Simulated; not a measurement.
**The series with 19 electrons, K to Sb³²⁺**

What does a rising nuclear charge do to the levels of a fixed set of electrons? The series is run ion by ion, each ion in its NIST ground configuration.

Method: scalar-relativistic Kohn-Sham, PBEsol, spin-polarised, spherical densities, finite nucleus; open shells are filled with parallel spins first. Code: a radial shooting solver on a logarithmic mesh, Libxc functionals.

## 1. The system

| Quantity | Value |
| --- | --- |
| electrons | 19 |
| ions | K, Sc²⁺, V⁴⁺, Mn⁶⁺, Co⁸⁺, Cu¹⁰⁺, Ga¹²⁺, As¹⁴⁺, Br¹⁶⁺, Rb¹⁸⁺, Nb²²⁺, Tc²⁴⁺, Rh²⁶⁺, Ag²⁸⁺, In³⁰⁺, Sb³²⁺ |
| configuration | NIST ground configuration of each |

## 2. K, [Ar] 4s1

The run's settings:

```text
Z 19
configuration [Ar] 4s1
relativity scalar-relativistic
functional pbe_sol,pbe_sol
spin polarised
nucleus finite rms 3.4349 fm
c 137.035999084
```

## 3. Sc²⁺, [Ar] 3d1

The run's settings:

```text
Z 21
configuration [Ar] 3d1 4s0 4p0 4d0
relativity scalar-relativistic
functional pbe_sol,pbe_sol
spin polarised
nucleus finite rms 3.5459 fm
c 137.035999084
```

## 4. V⁴⁺, [Ar] 3d1

The run's settings:

```text
Z 23
configuration [Ar] 3d1 4s0 4p0 4d0
relativity scalar-relativistic
functional pbe_sol,pbe_sol
spin polarised
nucleus finite rms 3.6002 fm
c 137.035999084
```

## 5. Mn⁶⁺, [Ar] 3d1

The run's settings:

```text
Z 25
configuration [Ar] 3d1 4s0 4p0 4d0
relativity scalar-relativistic
functional pbe_sol,pbe_sol
spin polarised
nucleus finite rms 3.7057 fm
c 137.035999084
```

## 6. Co⁸⁺, [Ar] 3d1

The run's settings:

```text
Z 27
configuration [Ar] 3d1 4s0 4p0 4d0
relativity scalar-relativistic
functional pbe_sol,pbe_sol
spin polarised
nucleus finite rms 3.7875 fm
c 137.035999084
```

## 7. Cu¹⁰⁺, [Ar] 3d1

The run's settings:

```text
Z 29
configuration [Ar] 3d1 4s0 4p0 4d0
relativity scalar-relativistic
functional pbe_sol,pbe_sol
spin polarised
nucleus finite rms 3.8823 fm
c 137.035999084
```

## 8. Ga¹²⁺, [Ar] 3d1

The run's settings:

```text
Z 31
configuration [Ar] 3d1 4s0 4p0 4d0
relativity scalar-relativistic
functional pbe_sol,pbe_sol
spin polarised
nucleus finite rms 3.9973 fm
c 137.035999084
```

## 9. As¹⁴⁺, [Ar] 3d1

The run's settings:

```text
Z 33
configuration [Ar] 3d1 4s0 4p0 4d0
relativity scalar-relativistic
functional pbe_sol,pbe_sol
spin polarised
nucleus finite rms 4.0968 fm
c 137.035999084
```

## 10. Br¹⁶⁺, [Ar] 3d1

The run's settings:

```text
Z 35
configuration [Ar] 3d1 4s0 4p0 4d0
relativity scalar-relativistic
functional pbe_sol,pbe_sol
spin polarised
nucleus finite rms 4.1629 fm
c 137.035999084
```

## 11. Rb¹⁸⁺, [Ar] 3d1

The run's settings:

```text
Z 37
configuration [Ar] 3d1 4s0 4p0 4d0
relativity scalar-relativistic
functional pbe_sol,pbe_sol
spin polarised
nucleus finite rms 4.2036 fm
c 137.035999084
```

## 12. Nb²²⁺, [Ar] 3d1

The run's settings:

```text
Z 41
configuration [Ar] 3d1 4s0 4p0 4d0
relativity scalar-relativistic
functional pbe_sol,pbe_sol
spin polarised
nucleus finite rms 4.324 fm
c 137.035999084
```

## 13. Tc²⁴⁺, [Ar] 3d1

The run's settings:

```text
Z 43
configuration [Ar] 3d1 4s0 4p0 4d0
relativity scalar-relativistic
functional pbe_sol,pbe_sol
spin polarised
nucleus finite rms 4.4112 fm
c 137.035999084
```

## 14. Rh²⁶⁺, [Ar] 3d1

The run's settings:

```text
Z 45
configuration [Ar] 3d1 4s0 4p0 4d0
relativity scalar-relativistic
functional pbe_sol,pbe_sol
spin polarised
nucleus finite rms 4.4945 fm
c 137.035999084
```

## 15. Ag²⁸⁺, [Ar] 3d1

The run's settings:

```text
Z 47
configuration [Ar] 3d1 4s0 4p0 4d0
relativity scalar-relativistic
functional pbe_sol,pbe_sol
spin polarised
nucleus finite rms 4.5454 fm
c 137.035999084
```

## 16. In³⁰⁺, [Ar] 3d1

The run's settings:

```text
Z 49
configuration [Ar] 3d1 4s0 4p0 4d0
relativity scalar-relativistic
functional pbe_sol,pbe_sol
spin polarised
nucleus finite rms 4.6156 fm
c 137.035999084
```

## 17. Sb³²⁺, [Ar] 3d1

The run's settings:

```text
Z 51
configuration [Ar] 3d1 4s0 4p0 4d0
relativity scalar-relativistic
functional pbe_sol,pbe_sol
spin polarised
nucleus finite rms 4.6802 fm
c 137.035999084
```

What does the calculation give? Wanted: for each run, ion; E; ε(3s up); ε(3s down); ε(3p up); ε(3p down); ε(4s up, empty in some); <r>(3p down).

**Answer**, as computed:

```
  ion  E (hartree)  ε(3s up) (eV)  ε(3s down) (eV)  ε(3p up) (eV)  ε(3p down) (eV)  ε(4s up, empty in some) (eV)  <r>(3p down) (bohr)
    K   -601.29018        -35.189          -35.141        -18.734          -18.657                        -2.543                1.433
 Sc²⁺   -762.43374        -70.615          -69.718        -49.257          -48.347                       -15.907                1.163
  V⁴⁺   -944.44311        -123.63          -122.35        -96.860          -95.595                       -39.004               0.9695
 Mn⁶⁺  -1147.15154        -190.19          -188.64        -157.77          -156.23                       -69.845               0.8324
 Co⁸⁺  -1370.63332        -269.73          -267.94        -231.42          -229.64                       -108.05               0.7300
Cu¹⁰⁺  -1614.99814        -362.10          -360.10        -317.64          -315.63                       -153.48               0.6506
Ga¹²⁺  -1880.37783        -467.27          -465.07        -416.36          -414.13                       -206.09               0.5870
As¹⁴⁺  -2166.92247        -585.27          -582.87        -527.55          -525.10                       -265.86               0.5348
Br¹⁶⁺  -2474.79869        -716.17          -713.57        -651.23          -648.57                       -332.80               0.4912
Rb¹⁸⁺  -2804.18900        -860.05          -857.26        -787.42          -784.55                       -406.93               0.4541
Nb²²⁺  -3528.31988        -1187.2          -1184.1        -1097.5          -1094.2                       -576.97               0.3945
Tc²⁴⁺  -3923.50537        -1370.8          -1367.4        -1271.5          -1268.0                       -672.97               0.3702
Rh²⁶⁺  -4341.09643        -1567.9          -1564.3        -1458.2          -1454.4                       -776.37               0.3486
Ag²⁸⁺  -4781.36062        -1778.6          -1774.9        -1657.6          -1653.7                       -887.25               0.3293
In³⁰⁺  -5244.58115        -2003.3          -1999.3        -1870.0          -1865.8                       -1005.7               0.3121
Sb³²⁺  -5731.06403        -2242.0          -2237.8        -2095.2          -2090.9                       -1131.7               0.2965
```

From K to Sb³²⁺ the 3p down level deepens by a factor 112 and shrinks by a factor 4.83. The order of these tabulated levels, which need not hold every outer shell, does not change along the series.

**Sources of the measured values.**

From NIST: ionisation energy of Cu¹⁰⁺ 265.33 ± 0.25 eV.

Run times: 16 timed runs behind this needed 0.14 to 0.17 s of wall time each (median 0.16 s), on one thread (processor not recorded).
